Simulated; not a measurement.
# H₂ on a TaN(100) slab cut from the Fm-3m phase: a line through a two-coordinate scan, part 3 of 4

Aim: follow the energy of H₂ on a TaN(100) slab cut from the Fm-3m phase (24 atoms of substrate and one adsorbate in a 2 × 2 cell) along one coordinate, height of the H2 axis above the plane of N21, with the other held at distance H25-H26 = 0.919 Å.

DFT PBE, scalar-relativistic, plane waves, PAW. The steps go on from the part before.

### 7 The run at (0.919 Å, 1.73 Å)

Contents of input.yaml:

```yaml
crystal:
  lattice:
    - [6.246962505, 0.0, 0.0]
    - [0.0, 6.246962505, 0.0]
    - [0.0, 0.0, 22.5917515851]
  atoms:
    - { symbol: Ta, position: [0.0, 0.0, 0.1770557712] }
    - { symbol: Ta, position: [0.0, 0.5, 0.1770557712] }
    - { symbol: Ta, position: [0.5, 0.0, 0.1770557712] }
    - { symbol: Ta, position: [0.5, 0.5, 0.1770557712] }
    - { symbol: "N", position: [0.25, 0.25, 0.1770557712] }
    - { symbol: "N", position: [0.25, 0.75, 0.1770557712] }
    - { symbol: "N", position: [0.75, 0.25, 0.1770557712] }
    - { symbol: "N", position: [0.75, 0.75, 0.1770557712] }
    - { symbol: Ta, position: [0.25, 0.25, 0.2762497865] }
    - { symbol: Ta, position: [0.25, 0.75, 0.2762497865] }
    - { symbol: Ta, position: [0.75, 0.25, 0.2762497865] }
    - { symbol: Ta, position: [0.75, 0.75, 0.2762497865] }
    - { symbol: "N", position: [0.0, 0.0, 0.2717969833] }
    - { symbol: "N", position: [0.0, 0.5, 0.2717969833] }
    - { symbol: "N", position: [0.5, 0.0, 0.2717969833] }
    - { symbol: "N", position: [0.5, 0.5, 0.2717969833] }
    - { symbol: Ta, position: [0.0, 0.0, 0.3662594426] }
    - { symbol: Ta, position: [0.0, 0.5, 0.3662594426] }
    - { symbol: Ta, position: [0.5, 0.0, 0.3662594426] }
    - { symbol: Ta, position: [0.5, 0.5, 0.3662594426] }
    - { symbol: "N", position: [0.25, 0.25, 0.3803048007] }
    - { symbol: "N", position: [0.25, 0.75, 0.3803048007] }
    - { symbol: "N", position: [0.75, 0.25, 0.3803048007] }
    - { symbol: "N", position: [0.75, 0.75, 0.3803048007] }
    - { symbol: H, position: [0.676444252, 1.0, 0.4568814218] }
    - { symbol: H, position: [0.823555748, 1.0, 0.4568814218] }
basis:
  ecutwfc: 420
kpoints:
  mp_grid: { grid: [5, 5, 1] }
hamiltonian:
  xc: pbe
scf:
  occupations: { method: gaussian, width: 0.1 }
output:
  forces: true
  eigenvalues: true
  write_density: true
  write_potential: true
  elf: true
  volumetric_format: npy
efield:
  axis: 3
  dipole_correction: true
  ramp_width: 0.04
```

The run is started by

```sh
dft run input.yaml --threads 4 --pin off --max-ram 12288MiB --backend cpu --events-out ev --progress --plain --runs-dir out
```

What it wrote:

```text
[... 38 lines left out ...]
SCF 1 converged in 9 iterations: F = -123839.198347 eV  dr2 = 2.69e-8
WARN: The output density's exchange-correlation potential varies sharply where the density is thin. Do not read a vacuum level from v_tot or v_xc, or from such a field of the output density. On a cell that repeats whose density bears no net charge and no dipole along the vacuum's axis use v_es (v_loc + v_h of the components); under efield.dipole_correction with no amplitude use v_es + v_field, which holds any external_charges[].barrier, or the levels of the report's work_function block, which leave it out; under a non-zero efield.amplitude the vacuum is tilted and has no level; on a cell that repeats and bears such a dipole with no correction it is tilted too, and efield.dipole_correction with no amplitude gives each side of its ramp a level where efield: is served; in a cell that repeats whose density bears a net charge (total_charge, or a fill off its count) it is curved and has none; of a slab under crystal.periodic whose density bears no net charge use v_es, which has a level on each side, short of where the two are joined; of another it falls or rises all the way out and has none; of a slab beside external_charges read slab_vacuum_level instead, which it has where they leave it neutral. The grid or the basis barely resolves most such structure, and the values can differ between equally converged runs; as a rule a tighter scf.convergence.dr2_threshold does not remove it. Where the density itself ripples (under the LDA too) a higher basis.ecutwfc lessens it. The files hold the spikes' plane waves up to the density's cutoff. Files: v_tot_of_output_density and the like, and their columns of v_z.tsv (output.write_potential); v_xc_of_output_density and the like, and their columns of v_comp_z.tsv (output.write_potential_components). Measured: with its Gaussian average of σ = 0.25 Å subtracted twice, the exchange-correlation potential is over 0.1 eV at 21 of the grid points where the equally averaged density (valence and model cores) is under 1e-3 e/Å³, and 0.128 eV at the most among them, at an averaged density of 2.8e-8 e/Å³. The input density's (outcome.potential() and, of a run that writes arrays, v_tot and v_xc) is over 0.1 eV, so measured, at 22 points of its own thin density, 0.166 eV at the most. See output.write_potential in the manual, Limitations
SCF converged after 9 iterations
Free energy (F): -123839.198347 eV
Harris-Foulkes:  -123839.198347 eV  (|F-HF|=1.42e-8)
Internal energy: -123839.109467 eV  (E = F + TS)
E sigma→0 (E₀):  -123839.153907 eV
Entropy (-TS):   -0.088880 eV (-3.418 meV/atom)
Fermi energy:    3.609745 eV
Dipole field:    D = -0.000542 V/Å  (p = -0.002641 e·Å, saw-weighted, corrected)
Work function:   Φ+ = 3.8285 eV   Φ− = 3.8162 eV
Levels:          The Fermi level and band energies are counted from a zero that moves with the ramp; work functions are not
--- Per-component energies (eV) ---
  E_band       = -4336.931856
  E_kinetic    = 5973.855157
  E_local      = -218949.021957  (includes V_loc(G=0)·N_el)
  E_nonlocal   = 716.704976
  E_hartree    = 106443.847098
  E_xc         = -3355.137961
  E_vxc        = -3381.703352  (∫ρ·V_xc dr)
  E_paw        = -102285.066419  (= ΣΔE_a)
  E_vpaw       = -1584.341825  (= ΣTr[D̂ρ^β])
  E_aug_tail   = 0.000253  (compensation charges beyond the density's cutoff)
  E_efield     = 0.000001  (sawtooth field / dipole correction)
  E_vefield    = -0.110028  (∫n·V_field dr)
  E_ewald      = 87615.709385
  E_smearing   = -0.088880  (= −TS)
  E_closure    = 0.000000  (closes the sum)
  Σ components = -123839.198347   (vs F -123839.198347, Δ=0.00e0)
--- Forces (eV/Å), atoms counted from 1 ---
  atom   1  Ta     0.11057414     0.00000000     1.08696225
  atom   2  Ta     0.07811812     0.00000000     0.66821778
  atom   3  Ta    -0.11057414     0.00000000     1.08696225
  atom   4  Ta    -0.07811812     0.00000000     0.66821778
  atom   5  N     -0.00000000    -0.01637264    -0.97483877
  atom   6  N     -0.00000000     0.01637264    -0.97483877
  atom   7  N     -0.00000000    -0.03181873    -1.07290486
  atom   8  N     -0.00000000     0.03181873    -1.07290486
  atom   9  Ta    -0.00000000    -0.00966840    -0.10190079
  atom  10  Ta    -0.00000000     0.00966840    -0.10190079
  atom  11  Ta     0.00000000    -0.08874281     0.16715243
  atom  12  Ta     0.00000000     0.08874281     0.16715243
  atom  13  N     -0.00315803     0.00000000    -0.42294966
  atom  14  N     -0.03081028     0.00000000     0.01908753
  atom  15  N      0.00315803     0.00000000    -0.42294966
  atom  16  N      0.03081028     0.00000000     0.01908753
  atom  17  Ta     0.12867194     0.00000000     0.94911919
  atom  18  Ta     0.01909650     0.00000000     0.38712301
  atom  19  Ta    -0.12867194     0.00000000     0.94911919
  atom  20  Ta    -0.01909650     0.00000000     0.38712301
  atom  21  N     -0.00000000    -0.00514749    -0.17293766
  atom  22  N     -0.00000000     0.00514749    -0.17293766
  atom  23  N     -0.00000000     0.51015843    -0.91954594
  atom  24  N     -0.00000000    -0.51015843    -0.91954594
  atom  25  H      1.68854726     0.00000000     0.38750176
  atom  26  H     -1.68854726     0.00000000     0.38750176
  max |Σ_I F_I| component: 1.73e-4 eV/Å
--- Band table (eV; the first three rows and the last of 9) ---
  k-point 0: bands = ["-65.8978", "-65.8803", "-65.8563", "-65.8392", "-65.6826", "-65.6631", "-65.5713", "-65.5500", "-65.4998", "-65.4874", "-65.4561", "-65.4402", "-32.7162", "-32.7126", "-32.6791", "-32.6745", "-32.6016", "-32.5999", "-32.5831", "-32.4851", "-32.4623", "-32.4580", "-32.4411", "-32.4348", "-32.4284", "-32.4007", "-32.3509", "-32.2347", "-32.2291", "-32.2211", "-32.1582", "-32.1570", "-32.1522", "-32.1499", "-32.0798", "-32.0709", "-32.0460", "-32.0320", "-31.9523", "-31.9365", "-31.9339", "-31.9315", "-31.9086", "-31.8807", "-31.8703", "-31.8538", "-31.8397", "-31.8368", "-14.5480", "-13.7983", "-13.1688", "-12.8104", "-12.8099", "-12.7485", "-12.6522", "-12.0814", "-11.6388", "-11.6372", "-11.1322", "-11.1191", "-6.0080", "-5.9952", "-5.4671", "-5.4201", "-4.6208", "-4.4549", "-3.8560", "-3.8545", "-3.8105", "-3.5206", "-3.3015", "-3.2667", "-3.1214", "-3.1141", "-2.9655", "-2.9044", "-2.9027", "-2.3567", "-2.3375", "-2.3295", "-2.3226", "-2.0452", "-1.7880", "-1.7851", "-1.7244", "-1.5404", "-1.2897", "-1.2875", "-1.2293", "-1.1993", "-1.1364", "-1.0779", "-0.3506", "0.0157", "0.0392", "0.0408", "0.1078", "0.1878", "0.2503", "0.4883", "0.4889", "1.5191", "2.6716", "2.6985", "3.0724", "3.2025", "3.2216", "3.3887", "3.7591", "3.9769", "4.1072", "4.4814", "4.5474", "4.5663", "4.7124", "4.7230", "4.9143", "4.9617", "4.9645", "5.0038", "5.0364", "5.1997", "5.2086", "5.4767", "5.4787", "5.5244", "5.5649", "5.5818", "5.7703", "5.7714", "5.8012", "5.8104", "5.8120", "5.8869", "5.9601"]
  k-point 1: bands = ["-65.8971", "-65.8797", "-65.8569", "-65.8398", "-65.6822", "-65.6629", "-65.5717", "-65.5502", "-65.4986", "-65.4885", "-65.4546", "-65.4417", "-32.6959", "-32.6877", "-32.6672", "-32.6375", "-32.5965", "-32.5845", "-32.5765", "-32.4836", "-32.4719", "-32.4491", "-32.4266", "-32.4183", "-32.4114", "-32.3970", "-32.3647", "-32.2592", "-32.2353", "-32.2267", "-32.1917", "-32.1647", "-32.1535", "-32.1263", "-32.1192", "-32.0720", "-32.0476", "-32.0383", "-31.9739", "-31.9662", "-31.9370", "-31.9347", "-31.9099", "-31.9086", "-31.8694", "-31.8523", "-31.8360", "-31.8287", "-14.4077", "-13.7120", "-13.0413", "-13.0163", "-12.9137", "-12.6195", "-12.5640", "-11.9986", "-11.8073", "-11.7453", "-11.3159", "-11.2313", "-5.7794", "-5.6979", "-5.2221", "-5.1646", "-4.3285", "-4.2372", "-3.8348", "-3.6959", "-3.6800", "-3.5752", "-3.4538", "-3.4225", "-3.1869", "-3.1828", "-2.9862", "-2.7798", "-2.7161", "-2.5311", "-2.2891", "-2.2475", "-2.1546", "-2.1407", "-1.8933", "-1.8862", "-1.8567", "-1.6555", "-1.6421", "-1.5459", "-1.4594", "-1.3200", "-1.1006", "-0.9433", "-0.9059", "-0.4901", "-0.4355", "-0.2333", "0.0451", "0.0915", "0.2922", "0.8260", "1.0712", "2.0515", "2.6644", "2.6890", "2.7619", "3.1311", "3.2128", "3.3735", "3.4918", "3.6514", "3.7952", "4.0505", "4.1461", "4.3854", "4.6021", "4.8141", "4.9846", "5.0102", "5.0285", "5.2043", "5.2776", "5.3311", "5.3849", "5.4058", "5.5705", "5.6381", "5.6730", "5.6955", "5.7423", "5.7440", "5.7803", "5.9496", "5.9818", "6.1070", "6.2121"]
  k-point 2: bands = ["-65.8960", "-65.8787", "-65.8581", "-65.8408", "-65.6816", "-65.6626", "-65.5723", "-65.5505", "-65.4957", "-65.4914", "-65.4507", "-65.4457", "-32.6514", "-32.6387", "-32.6231", "-32.6019", "-32.5987", "-32.5696", "-32.5517", "-32.4807", "-32.4668", "-32.4332", "-32.4208", "-32.4001", "-32.3982", "-32.3722", "-32.3349", "-32.3238", "-32.2859", "-32.2114", "-32.2090", "-32.2032", "-32.1805", "-32.1320", "-32.1298", "-32.0567", "-32.0533", "-32.0400", "-32.0315", "-32.0000", "-31.9869", "-31.9840", "-31.9065", "-31.8972", "-31.8795", "-31.8498", "-31.8246", "-31.8186", "-14.0232", "-13.4999", "-13.4791", "-13.1746", "-12.6920", "-12.3265", "-12.2632", "-12.2235", "-12.0131", "-11.7847", "-11.7624", "-11.4814", "-5.1500", "-4.8957", "-4.7028", "-4.5388", "-4.2869", "-4.0742", "-4.0516", "-3.8687", "-3.7220", "-3.5367", "-3.2489", "-3.2227", "-3.1901", "-3.1754", "-2.8495", "-2.8365", "-2.4758", "-2.4289", "-2.3922", "-2.2480", "-2.2179", "-2.1753", "-2.1745", "-2.1400", "-2.1132", "-2.0303", "-1.8338", "-1.7379", "-1.6145", "-1.6120", "-1.4090", "-1.3551", "-1.3500", "-1.2246", "-0.8861", "-0.8202", "-0.3797", "0.6478", "1.1266", "1.6006", "1.6129", "2.1161", "2.4647", "2.5391", "2.7394", "2.9413", "3.0322", "3.1248", "3.3280", "3.4093", "3.4607", "3.5220", "3.6956", "3.9420", "4.0656", "4.4034", "4.4182", "4.7874", "4.9889", "5.0360", "5.1044", "5.2237", "5.2695", "5.6147", "5.6453", "6.0107", "6.1447", "6.2195", "6.2486", "6.2939", "6.3068", "6.4442", "6.4600", "6.4869", "6.5426"]
  k-point 8: bands = ["-65.8900", "-65.8847", "-65.8521", "-65.8468", "-65.6751", "-65.6692", "-65.5649", "-65.5581", "-65.4946", "-65.4902", "-65.4516", "-65.4469", "-32.5883", "-32.5831", "-32.5581", "-32.5510", "-32.5113", "-32.5094", "-32.4748", "-32.4722", "-32.4503", "-32.4147", "-32.3936", "-32.3820", "-32.3672", "-32.3586", "-32.3529", "-32.3358", "-32.3259", "-32.2893", "-32.2841", "-32.2343", "-32.2149", "-32.1782", "-32.1691", "-32.1534", "-32.0669", "-32.0558", "-32.0327", "-32.0205", "-32.0046", "-31.9904", "-31.9770", "-31.9594", "-31.8640", "-31.8429", "-31.8217", "-31.8007", "-13.7192", "-13.4623", "-13.4559", "-13.4445", "-12.4420", "-12.2668", "-12.2308", "-12.2277", "-11.9842", "-11.7508", "-11.7455", "-11.7241", "-4.8411", "-4.8117", "-4.7282", "-4.4633", "-4.3989", "-4.3545", "-4.2145", "-4.1695", "-3.8217", "-3.3532", "-3.2817", "-3.1109", "-3.0417", "-3.0333", "-3.0160", "-2.8997", "-2.8830", "-2.7525", "-2.7276", "-2.6006", "-2.4063", "-2.0229", "-1.9935", "-1.9179", "-1.8418", "-1.8263", "-1.8008", "-1.7760", "-1.5951", "-1.4273", "-1.3710", "-1.1964", "-1.1526", "-1.1161", "-1.0734", "-1.0446", "-0.2949", "0.5878", "1.0872", "1.1568", "1.2954", "2.8315", "2.9661", "3.4120", "3.6060", "3.6598", "3.6668", "3.7252", "3.8437", "3.8543", "3.9544", "4.0539", "4.0670", "4.2025", "4.2886", "4.3464", "4.5880", "4.6983", "4.7697", "4.7724", "4.9143", "4.9320", "5.1199", "5.1867", "5.2591", "5.3072", "5.3231", "5.3752", "5.5183", "5.6113", "5.6629", "5.6796", "5.8823", "6.0605", "6.1171"]
```

Run time: 52 s. Hardware: 4 threads of Arm Neoverse V1, shared host; peak memory 2.7 GiB.

This gives work function 3.83 eV.

Density in a lattice plane of the grid's cell (edges 6.25 and 22.59 Å, at 0.000 of the third edge), which holds Ta and N and H.

Values in e/Å³, 12 rows by 6 columns:
```
0.00 0.00 0.00 0.00 0.00 0.00
0.00 0.00 0.00 0.00 0.00 0.00
0.00 0.00 0.00 0.00 0.00 0.00
0.00 0.00 0.00 0.00 0.00 0.00
0.00 0.00 0.00 0.00 0.00 0.00
0.01 0.00 0.00 0.01 0.06 0.06
0.27 0.09 0.09 0.27 0.19 0.19
2.15 0.29 0.29 2.15 0.28 0.28
2.32 0.31 0.31 2.32 0.31 0.31
3.92 0.48 0.48 3.92 0.49 0.49
0.02 0.01 0.01 0.02 0.01 0.01
0.00 0.00 0.00 0.00 0.00 0.00
```
Columns run along the first of these edges and rows up along the second, over one cell in 6 and 12 even steps from the bottom left corner. Atoms in the plane (fractional): Ta at (0.00, 0.18), Ta at (0.50, 0.18), N at (0.00, 0.27), N at (0.50, 0.27), Ta at (0.00, 0.37), Ta at (0.50, 0.37), H at (0.68, 0.46), H at (0.82, 0.46).

ELF in the same plane.

Ten even steps from '0' (0.00) to '9' (0.99):
```
000000
000000
000000
000000
000000
000000
000000
000000
000000
300399
400499
611611
422422
733733
733733
611611
711711
122111
111100
000000
```
Columns run along the first of these edges and rows up along the second, over one cell in 6 and 20 even steps from the bottom left corner. Atoms in the plane (fractional): Ta at (0.00, 0.18), Ta at (0.50, 0.18), N at (0.00, 0.27), N at (0.50, 0.27), Ta at (0.00, 0.37), Ta at (0.50, 0.37), H at (0.68, 0.46), H at (0.82, 0.46).

Both are smooth fields of the valence electrons: close to the nuclei they are not physical.

The highest ELF values outside the cores: 1.00 at H; 0.84 in the shell around N, 0.7 Å from N; 0.84 beside N, off the lines to its neighbours, 0.7 Å from N.

### 8 Grid point (0.919 Å, 2.05 Å)

input.yaml: that of step 7 with these lines changed.

```diff
@@ -30,4 +30,4 @@
     - { symbol: "N", position: [0.75, 0.75, 0.3803048007] }
-    - { symbol: H, position: [0.676444252, 1.0, 0.4568814218] }
-    - { symbol: H, position: [0.823555748, 1.0, 0.4568814218] }
+    - { symbol: H, position: [0.676444252, 1.0, 0.4710458835] }
+    - { symbol: H, position: [0.823555748, 1.0, 0.4710458835] }
 basis:
@@ -43,6 +43,2 @@
   eigenvalues: true
-  write_density: true
-  write_potential: true
-  elf: true
-  volumetric_format: npy
 efield:
```

The run is started by

```sh
dft run input.yaml --threads 4 --pin off --max-ram 12288MiB --backend cpu --events-out ev --progress --plain --runs-dir out
```

What it wrote, shortened:

```text
[...]
SCF converged after 9 iterations
Free energy (F): -123839.377103 eV
[...]
E sigma→0 (E₀):  -123839.331535 eV
Entropy (-TS):   -0.091137 eV (-3.505 meV/atom)
Fermi energy:    3.684490 eV
Dipole field:    D = 0.008791 V/Å  (p = 0.042832 e·Å, saw-weighted, corrected)
Work function:   Φ+ = 3.6375 eV   Φ− = 3.8361 eV
[...]
  atom   2  Ta     0.06652679     0.00000000     0.65716766
  atom   3  Ta    -0.09351832     0.00000000     0.93203439
  atom   4  Ta    -0.06652679     0.00000000     0.65716766
  atom   5  N     -0.00000000    -0.00862455    -0.91711978
  atom   6  N     -0.00000000     0.00862455    -0.91711978
  atom   7  N     -0.00000000    -0.01757327    -1.01837371
  atom   8  N     -0.00000000     0.01757327    -1.01837371
[...]
--- Band table (eV; the first three rows and the last of 9) ---
[...]
```

Wall time 35 s (4 threads of Arm Neoverse V1, shared host); peak memory 2.5 GiB.

Read from this run: work function 3.64 eV (top face), 3.84 eV (bottom face); dipole along +c 0.043 e·Å per cell.

### 9 Grid point (0.919 Å, 2.60 Å)

input.yaml: that of step 8 with these lines changed.

```diff
@@ -30,4 +30,4 @@
     - { symbol: "N", position: [0.75, 0.75, 0.3803048007] }
-    - { symbol: H, position: [0.676444252, 1.0, 0.4710458835] }
-    - { symbol: H, position: [0.823555748, 1.0, 0.4710458835] }
+    - { symbol: H, position: [0.676444252, 1.0, 0.495391052] }
+    - { symbol: H, position: [0.823555748, 1.0, 0.495391052] }
 basis:
```

The run is started by

```sh
dft run input.yaml --threads 4 --pin off --max-ram 12288MiB --backend cpu --events-out ev --progress --plain --runs-dir out
```

What it wrote, shortened:

```text
[...]
SCF converged after 9 iterations
Free energy (F): -123839.527765 eV
[...]
E sigma→0 (E₀):  -123839.476987 eV
Entropy (-TS):   -0.101556 eV (-3.906 meV/atom)
Fermi energy:    3.787555 eV
Dipole field:    D = 0.019347 V/Å  (p = 0.094264 e·Å, saw-weighted, corrected)
Work function:   Φ+ = 3.3974 eV   Φ− = 3.8345 eV
[...]
  atom   2  Ta     0.03150311     0.00000000     0.69638542
  atom   3  Ta    -0.04216599     0.00000000     0.77725710
  atom   4  Ta    -0.03150311     0.00000000     0.69638542
  atom   5  N     -0.00000000    -0.00012435    -0.89004991
  atom   6  N     -0.00000000     0.00012435    -0.89004991
  atom   7  N     -0.00000000    -0.00599128    -0.95354597
  atom   8  N     -0.00000000     0.00599128    -0.95354597
[...]
--- Band table (eV; the first three rows and the last of 9) ---
[...]
```

Run time: 33 s. Hardware: 4 threads of Arm Neoverse V1, shared host; peak memory 2.6 GiB.

From the log: work function 3.40 eV (top face), 3.83 eV (bottom face); dipole along +c 0.094 e·Å per cell.

### 10 The run at (0.919 Å, 3.00 Å)

input.yaml: that of step 9 with these lines changed.

```diff
@@ -30,4 +30,4 @@
     - { symbol: "N", position: [0.75, 0.75, 0.3803048007] }
-    - { symbol: H, position: [0.676444252, 1.0, 0.495391052] }
-    - { symbol: H, position: [0.823555748, 1.0, 0.495391052] }
+    - { symbol: H, position: [0.676444252, 1.0, 0.5130966292] }
+    - { symbol: H, position: [0.823555748, 1.0, 0.5130966292] }
 basis:
```

The run is started by

```sh
dft run input.yaml --threads 4 --pin off --max-ram 12288MiB --backend cpu --events-out ev --progress --plain --runs-dir out
```

What it wrote, shortened:

```text
[...]
SCF converged after 9 iterations
Free energy (F): -123839.577484 eV
[...]
E sigma→0 (E₀):  -123839.525271 eV
Entropy (-TS):   -0.104426 eV (-4.016 meV/atom)
Fermi energy:    3.812653 eV
Dipole field:    D = 0.020930 V/Å  (p = 0.101974 e·Å, saw-weighted, corrected)
Work function:   Φ+ = 3.3524 eV   Φ− = 3.8252 eV
[...]
  atom   2  Ta     0.01557867     0.00000000     0.71934127
  atom   3  Ta    -0.02050988     0.00000000     0.74761785
  atom   4  Ta    -0.01557867     0.00000000     0.71934127
  atom   5  N     -0.00000000     0.00060415    -0.89932634
  atom   6  N     -0.00000000    -0.00060415    -0.89932634
  atom   7  N     -0.00000000    -0.00244360    -0.93338813
  atom   8  N     -0.00000000     0.00244360    -0.93338813
[...]
--- Band table (eV; the first three rows and the last of 9) ---
[...]
```

Run time: 34 s. Hardware: 4 threads of Arm Neoverse V1, shared host; peak memory 2.5 GiB.

From the log: work function 3.35 eV (top face), 3.83 eV (bottom face); dipole along +c 0.102 e·Å per cell.

(Part 3 of 4 ends here.)
